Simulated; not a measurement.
# C3H8AlCl: single points with varied inputs

How do the results and run time of C3H8AlCl respond when the settings are drawn wide?

Method: the settings change from run to run; program: unnamed code, Gaussian basis.

### Step 1. The geometry

An earlier PBE0-D4 in a triple-zeta def2 set relaxation fixed the geometry.

SMILES `CC(Cl)[CH2][AlH2]`, 13 atoms, charge 0, spin multiplicity 1.

Atoms are counted from 1 here; the program's logs count them from 0.

Bond lengths: C1–C2 1.512 Å, C1–H6 1.096 Å, C1–H7 1.092 Å, C1–H8 1.090 Å, C2–Cl3 1.820 Å, C2–C4 1.507 Å, C2–H9 1.091 Å, C4–Al5 1.966 Å, C4–H10 1.098 Å, C4–H11 1.097 Å, Al5–H12 1.587 Å, Al5–H13 1.590 Å. Angles: C2–C1–H6 109.7°, C2–C1–H7 110.5°, C2–C1–H8 111.4°, H6–C1–H7 108.7°, H6–C1–H8 108.0°, H7–C1–H8 108.4°, C1–C2–Cl3 108.2°, C1–C2–C4 113.4°, C1–C2–H9 110.0°, Cl3–C2–C4 110.7°, Cl3–C2–H9 103.3°, C4–C2–H9 110.8°, C2–C4–Al5 115.6°, C2–C4–H10 110.2°, C2–C4–H11 110.0°, Al5–C4–H10 106.8°, Al5–C4–H11 108.6°, H10–C4–H11 105.1° and more.

### Step 2. wB97M-V/def2-mTZVPP

Options: charge +1, multiplicity 2, relativity set to scalar.

Contents of in.yaml:

```yaml
crystal:
  periodic: [false, false, false]
  atoms:
    - {symbol: C, position_ang: [-1.435862, -0.580520, 0.267760]}
    - {symbol: C, position_ang: [0.037155, -0.880913, 0.429952]}
    - {symbol: Cl, position_ang: [0.281582, -2.668640, 0.191299]}
    - {symbol: C, position_ang: [0.916306, -0.093858, -0.507298]}
    - {symbol: Al, position_ang: [0.893406, 1.855934, -0.255216]}
    - {symbol: H, position_ang: [-1.628441, 0.470157, 0.512224]}
    - {symbol: H, position_ang: [-1.753520, -0.764242, -0.761148]}
    - {symbol: H, position_ang: [-2.043332, -1.196638, 0.930660]}
    - {symbol: H, position_ang: [0.337359, -0.723373, 1.467412]}
    - {symbol: H, position_ang: [1.961560, -0.413799, -0.406155]}
    - {symbol: H, position_ang: [0.648005, -0.316038, -1.547815]}
    - {symbol: H, position_ang: [1.557131, 2.784473, -1.357744]}
    - {symbol: H, position_ang: [0.249052, 2.492759, 1.050972]}
basis:
  gaussian: {orbitals: def2-mTZVPP}
total_charge: 1
magnetization: {spin_polarized: true, initial_magnetization: 1}
hamiltonian: {xc: {name: wB97M-V}, pseudopotentials: {relativity: scalar}}
output: {forces: true}
```

Run with:

```
$ dft run in.yaml --threads 4 --pin off --events-out ev --progress --plain --max-ram 10444MiB
```

The log of the run (excerpt; [...] marks lines left out):

```text
Functional definition: wB97M-V
  name "wB97M-V"
  cite "Mardirossian & Head-Gordon, J. Chem. Phys. 144, 214110 (2016) doi:10.1063/1.4952647"
  cite "Becke, J. Chem. Phys. 107, 8554 (1997) doi:10.1063/1.475007"
  cite "Vydrov & Van Voorhis, J. Chem. Phys. 133, 244103 (2010) doi:10.1063/1.3521275"
  # Of w^i u^j: cxij and so on, Table III.
[...]
  gx(w, u) = 1 - cx + cx01*u + cx10*w
  gss(w, u) = css00 + css04*u^4 + css10*w + css20*w^2 + css43*w^4*u^3
  gos(w, u) = cos00 + cos10*w + (cos20 + cos21*u)*w^2 + (cos60 + cos61*u)*w^6
[...]
      + integral(e_c_pw_mod_opposite_spin*gos(b97_w_opposite, b97_u_opposite)) + vv10(b, c)
1350 factors; integrals over basis functions are off by at most 1.3e-3 eV
330 factors; integrals over basis functions are off by at most 8.9e-6 eV
[...]
mean field -22395.12947159 eV, -823.0058281168 hartree, gradient 2.0e-6 eV, S^2 0.757250; 6 other end points of the search recorded, 0 dependent functions left out
[...]
reference -22395.12952915 eV, -823.0058302322 hartree; 28, 27 occupied and 118, 119 virtual orbitals, 1350 factors
Total energy: -22395.12952915 eV, -823.0058302322 hartree
Relativity: scalar
Atom 0 at    -1.435862    -0.580520     0.267760 Å, force    -0.185092     0.018773    -0.186974 eV/Å
Atom 1 at     0.037155    -0.880913     0.429952 Å, force    -1.276159     0.939972     1.730840 eV/Å
Atom 2 at     0.281582    -2.668640     0.191299 Å, force     0.691958     0.692787    -0.708863 eV/Å
Atom 3 at     0.916306    -0.093858    -0.507298 Å, force     0.501258    -4.138615    -0.935234 eV/Å
Atom 4 at     0.893406     1.855934    -0.255216 Å, force    -0.055386     2.493113     0.477595 eV/Å
Atom 5 at    -1.628441     0.470157     0.512224 Å, force    -0.009933    -0.070864     0.044850 eV/Å
Atom 6 at    -1.753520    -0.764242    -0.761148 Å, force    -0.033160     0.003936     0.024337 eV/Å
Atom 7 at    -2.043332    -1.196638     0.930660 Å, force     0.031542     0.077261    -0.006580 eV/Å
Atom 8 at     0.337359    -0.723373     1.467412 Å, force     0.041893    -0.046225    -0.081091 eV/Å
Atom 9 at     1.961560    -0.413799    -0.406155 Å, force     0.389996     0.645780     0.112499 eV/Å
Atom 10 at     0.648005    -0.316038    -1.547815 Å, force    -0.116661     0.609462    -0.253583 eV/Å
Atom 11 at     1.557131     2.784473    -1.357744 Å, force    -0.007229    -0.626303    -0.084165 eV/Å
Atom 12 at     0.249052     2.492759     1.050972 Å, force     0.026975    -0.599077    -0.133631 eV/Å
Dipole moment:     0.233533     0.660902    -0.124994 e Å
```

Wall time 16 s (4 threads of INTEL XEON PLATINUM 8581C at 2.30GHz, shared host); peak memory 0.82 GiB.

Largest force 4.272 eV/Å, ⟨S²⟩ 0.757.

### Step 3. B2GP-PLYP/6-31G

Set apart from the defaults: atoms shaken by 0.15 Å.

Contents of in.yaml:

```yaml
crystal:
  periodic: [false, false, false]
  atoms:
    - {symbol: C, position_ang: [-1.026855, -0.393858, 0.083848]}
    - {symbol: C, position_ang: [-0.025352, -0.818487, 0.390848]}
    - {symbol: Cl, position_ang: [0.295298, -2.973050, 0.219153]}
    - {symbol: C, position_ang: [0.872105, -0.190912, -0.546873]}
    - {symbol: Al, position_ang: [0.808586, 1.955541, -0.282593]}
    - {symbol: H, position_ang: [-1.436790, 0.540834, 0.397975]}
    - {symbol: H, position_ang: [-1.871402, -0.695111, -0.448034]}
    - {symbol: H, position_ang: [-2.117493, -1.476953, 1.077752]}
    - {symbol: H, position_ang: [0.233656, -0.593290, 1.463060]}
    - {symbol: H, position_ang: [1.796712, -0.430284, -0.524898]}
    - {symbol: H, position_ang: [0.850523, -0.079286, -1.415871]}
    - {symbol: H, position_ang: [1.905846, 2.864149, -1.435021]}
    - {symbol: H, position_ang: [0.353574, 2.565178, 1.150684]}
basis:
  gaussian: {orbitals: 6-31G}
hamiltonian: {xc: {name: B2GP-PLYP}}
output: {forces: true}
```

The command is unchanged.

The log of the run (excerpt; [...] marks lines left out):

```text
Functional definition: B2GP-PLYP
  name "B2GP-PLYP"
  cite "Karton, Tarnopolsky, Lamère, Schatz & Martin, J. Phys. Chem. A 112, 12868 (2008) doi:10.1021/jp801805p"
  cite "Becke, Phys. Rev. A 38, 3098 (1988) doi:10.1103/PhysRevA.38.3098"
  cite "Lee, Yang & Parr, Phys. Rev. B 37, 785 (1988) doi:10.1103/PhysRevB.37.785"
[...]
915 factors; integrals over basis functions are off by at most 1.7e-4 eV
[...]
mean field -22323.93691932 eV, -820.3895500771 hartree, gradient 3.2e-6 eV, S^2 0.000000; 0 other end points of the search recorded, 0 dependent functions left out; unrestricted orbitals would lower it
13 core orbitals not correlated: weight in the atoms' cores, before any rotation towards them, 1.000 or more for the frozen orbitals, at most 0.000 for the correlated occupied ones
[...]
Atom 3 at     0.872105    -0.190912    -0.546873 Å, force    -0.650505     3.376927    12.238320 eV/Å
Atom 4 at     0.808586     1.955541    -0.282593 Å, force     2.316058    -0.052482    -0.410214 eV/Å
Atom 5 at    -1.436790     0.540834     0.397975 Å, force     0.334886     1.138580     1.059744 eV/Å
Atom 6 at    -1.871402    -0.695111    -0.448034 Å, force    -0.082721    -1.270734    -2.903035 eV/Å
Atom 7 at    -2.117493    -1.476953     1.077752 Å, force     1.026302     1.930375    -0.733461 eV/Å
Atom 8 at     0.233656    -0.593290     1.463060 Å, force     0.733996    -1.208569    -0.983019 eV/Å
Atom 9 at     1.796712    -0.430284    -0.524898 Å, force     7.313868    -1.840764     1.712222 eV/Å
Atom 10 at     0.850523    -0.079286    -1.415871 Å, force    -3.099568     0.230119   -14.699682 eV/Å
Atom 11 at     1.905846     2.864149    -1.435021 Å, force    -1.422794    -0.859262     1.061954 eV/Å
Atom 12 at     0.353574     2.565178     1.150684 Å, force    -0.252612     0.000406    -0.364915 eV/Å
Dipole moment:    -0.143694     1.064195    -0.222452 e Å
```

Wall time 1.8 s (4 threads of INTEL XEON PLATINUM 8581C at 2.30GHz, shared host); peak memory 0.61 GiB.

Largest force 33.404 eV/Å, dipole 5.27 D.

### Step 4. revPBE0/x2c-TZVPPall

Set apart from the defaults: unrestricted orbitals, atoms shaken by 0.03 Å, a grid of angular degree 47, D3(BJ) dispersion.

Contents of in.yaml:

```yaml
crystal:
  periodic: [false, false, false]
  atoms:
    - {symbol: C, position_ang: [-1.413304, -0.578009, 0.287299]}
    - {symbol: C, position_ang: [0.067697, -0.917537, 0.511439]}
    - {symbol: Cl, position_ang: [0.262808, -2.671645, 0.190128]}
    - {symbol: C, position_ang: [0.912309, -0.065170, -0.519995]}
    - {symbol: Al, position_ang: [0.846514, 1.875891, -0.305396]}
    - {symbol: H, position_ang: [-1.626075, 0.433608, 0.523053]}
    - {symbol: H, position_ang: [-1.814933, -0.785147, -0.762882]}
    - {symbol: H, position_ang: [-2.034228, -1.167808, 0.885730]}
    - {symbol: H, position_ang: [0.389679, -0.740156, 1.436670]}
    - {symbol: H, position_ang: [1.971276, -0.427680, -0.421399]}
    - {symbol: H, position_ang: [0.697227, -0.284313, -1.548227]}
    - {symbol: H, position_ang: [1.559685, 2.817336, -1.371899]}
    - {symbol: H, position_ang: [0.278647, 2.455740, 0.990860]}
basis:
  gaussian: {orbitals: x2c-TZVPPall, final_grid: {core_spheres: 20, valence_spheres: 16, degree: 47}}
magnetization: {spin_polarized: true, initial_magnetization: 0}
hamiltonian: {xc: {name: revPBE0}, dispersion: d3bj}
```

The command is unchanged.

The log of the run (excerpt; [...] marks lines left out):

```text
Functional definition: revPBE0
  name "revPBE0"
  cite "Zhang & Yang, Phys. Rev. Lett. 80, 890 (1998) doi:10.1103/PhysRevLett.80.890"
  cite "Adamo & Barone, J. Chem. Phys. 110, 6158 (1999) doi:10.1063/1.478522"
  cite "Perdew, Burke & Ernzerhof, Phys. Rev. Lett. 77, 3865 (1996) doi:10.1103/PhysRevLett.77.3865"
[...]
1602 factors; their error is unknown
[...]
mean field -22409.39407428 eV, -823.5300425970 hartree, gradient 8.2e-6 eV, S^2 0.000000; 0 other end points of the search recorded, 0 dependent functions left out
reference -22409.39412118 eV, -823.5300443206 hartree; 28, 28 occupied and 261, 261 virtual orbitals, 1602 factors
Total energy: -22410.05179931 eV, -823.5542135461 hartree
Relativity: scalar
```

Wall time 6.5 s (4 threads of INTEL XEON PLATINUM 8581C at 2.30GHz, shared host); peak memory 1.2 GiB.

⟨S²⟩ 0.000.

### Step 5. B97M-V/pcseg-2

This run has density fitting with def2-universal-jkfit.

Contents of in.yaml:

```yaml
crystal:
  periodic: [false, false, false]
  atoms:
    - {symbol: C, position_ang: [-1.435862, -0.580520, 0.267760]}
    - {symbol: C, position_ang: [0.037155, -0.880913, 0.429952]}
    - {symbol: Cl, position_ang: [0.281582, -2.668640, 0.191299]}
    - {symbol: C, position_ang: [0.916306, -0.093858, -0.507298]}
    - {symbol: Al, position_ang: [0.893406, 1.855934, -0.255216]}
    - {symbol: H, position_ang: [-1.628441, 0.470157, 0.512224]}
    - {symbol: H, position_ang: [-1.753520, -0.764242, -0.761148]}
    - {symbol: H, position_ang: [-2.043332, -1.196638, 0.930660]}
    - {symbol: H, position_ang: [0.337359, -0.723373, 1.467412]}
    - {symbol: H, position_ang: [1.961560, -0.413799, -0.406155]}
    - {symbol: H, position_ang: [0.648005, -0.316038, -1.547815]}
    - {symbol: H, position_ang: [1.557131, 2.784473, -1.357744]}
    - {symbol: H, position_ang: [0.249052, 2.492759, 1.050972]}
basis:
  gaussian: {orbitals: pcseg-2, fitting: {mean_field: def2-universal-jkfit}}
hamiltonian: {xc: {name: B97M-V}}
```

Launched as before.

The log of the run (excerpt; [...] marks lines left out):

```text
Functional definition: B97M-V
  name "B97M-V"
  cite "Mardirossian & Head-Gordon, J. Chem. Phys. 142, 074111 (2015) doi:10.1063/1.4907719"
  cite "Becke, J. Chem. Phys. 107, 8554 (1997) doi:10.1063/1.475007"
  cite "Vydrov & Van Voorhis, J. Chem. Phys. 133, 244103 (2010) doi:10.1063/1.3521275"
  # Of w^i u^j: cxij and so on, Table III.
[...]
  gx(w, u) = cx00 + cx01*u + cx02*u^2 + (cx10 + cx11*u)*w
  gss(w, u) = css00 + css02*u^2 + css10*w + (css32*w^3 + css42*w^4)*u^2
  gos(w, u) = cos00 + cos01*u + cos03*u^3 + cos10*w + cos32*w^3*u^2
[...]
      + integral(e_c_pw_mod_opposite_spin*gos(b97_w_opposite, b97_u_opposite)) + vv10(b, c)
625 factors; integrals over basis functions are off by at most 1.3e0 eV
[...]
mean field -22358.07488145 eV, -821.6440970457 hartree, gradient 2.8e-5 eV, S^2 0.000000; 0 other end points of the search recorded, 0 dependent functions left out
reference -22358.07496524 eV, -821.6441001250 hartree; 28, 28 occupied and 242, 242 virtual orbitals, 625 factors
Total energy: -22358.07496524 eV, -821.6441001250 hartree
```

Wall time 4.1 s (4 threads of INTEL XEON PLATINUM 8581C at 2.30GHz, shared host); peak memory 0.61 GiB.

[end of part 1 of 2]

Hardware for the timed runs behind this: 4 threads of Intel Xeon Platinum 8581C. The machines were shared with other jobs. The program was a development build.
